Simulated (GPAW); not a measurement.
## PmS in GPAW: convergence with plane-wave cutoff (eV)

Input of the first run (plane-wave cutoff (eV) 300); the others differ in this setting and in those tied to it:

The input run.py:

```python
from ase import Atoms
from ase.dft.bandgap import bandgap
from ase.io import write
from ase.units import GPa
from gpaw import GPAW, PW

atoms = Atoms(['Pm', 'S'],
              cell=[[0.0, 2.8484763017, 2.8484763017],
                    [2.8484763017, 0.0, 2.8484763017],
                    [2.8484763017, 2.8484763017, 0.0]],
              scaled_positions=[[0.0, 0.0, 0.0],
                                [0.5, 0.5, 0.5]],
              pbc=True)
atoms.set_initial_magnetic_moments([4.0, 0.0])

calc = GPAW(mode=PW(300),
            xc='PBE',
            kpts={'size': (6, 6, 6), 'gamma': True},
            occupations={'name': 'fermi-dirac', 'width': 0.05},
            nbands=24,
            convergence={'density': 1e-05, 'energy': 1e-05},
            maxiter=100,
            txt='gpaw.txt')
atoms.calc = calc
energy = atoms.get_potential_energy()
forces = atoms.get_forces()
stress = atoms.get_stress()
calc.write('gs.gpw')
write('result.traj', atoms)
print(f'Energy: {energy:.6f} eV')
print('Forces (eV/A):')
print(forces.round(4))
print('Stress (GPa):', (stress / GPa).round(3))
print('Moments:', calc.get_magnetic_moments().round(3))
print('Fermi level:', round(calc.get_fermi_level(), 4), 'eV')
print(f'Gap: {bandgap(calc)[0]:.4f} eV, direct: {bandgap(calc, direct=True)[0]:.4f} eV')
```

Potentials or basis: GPAW PAW data sets (gpaw-data 1.2.1), pw.

Run with:

```console
$ OMP_NUM_THREADS=1 python run.py
```

The cell comes from a database or a generator and needn't be the stable form of this composition.

Hardware: 1 thread of Arm Neoverse V1, on a shared host.

Question: The values tried are 300, 350, 400, 500, 600, 700, 800, 1000, 1200, loosest first. From which on does the largest site moment stay within 0.02 μB of the tightest run that finished?

Answer: From 400 on.

| plane-wave cutoff (eV) | energy less the tightest run, at zero smearing (meV/atom) | pressure (GPa) | largest site moment (μB) | SCF cycles | CPU time (s) | peak memory (GiB) |
| --- | --- | --- | --- | --- | --- | --- |
| 300 | 122.74 | 2.75 | 4.36 | 15 | 25 | 0.15 |
| 350 | 98.55 | 2.26 | 4.37 | 15 | 26 | 0.16 |
| 400 | 61.67 | 2.12 | 4.38 | 15 | 24 | 0.16 |
| 500 | 17.91 | 3.23 | 4.38 | 15 | 37 | 0.17 |
| 600 | 13.21 | 3.43 | 4.39 | 15 | 45 | 0.19 |
| 700 | 6.94 | 3.35 | 4.39 | 15 | 45 | 0.21 |
| 800 | 2.88 | 3.51 | 4.39 | 15 | 64 | 0.22 |
| 1000 | 1.15 | 3.52 | 4.39 | 15 | 85 | 0.26 |
| 1200 | 0.00 | 3.57 | 4.39 | 15 | 130 | 0.32 |

Against the tightest run, the pressure stays within 0.1 GPa from 800 on. Not settled before the last step: the energy (to 1 meV/atom). The tightest run that finished is the yardstick and may itself not be fully converged.

Caveat, for the tightest run too: one-centre terms of the f shell are cut off; the magnetic or orbital state may not be the lowest; spin-orbit coupling is left out, which moves the levels of the heavy elements; without U or exact exchange the f levels are misplaced, which can close gaps and shift moments and volumes. The state reached can hang on the start; a lower one may exist.
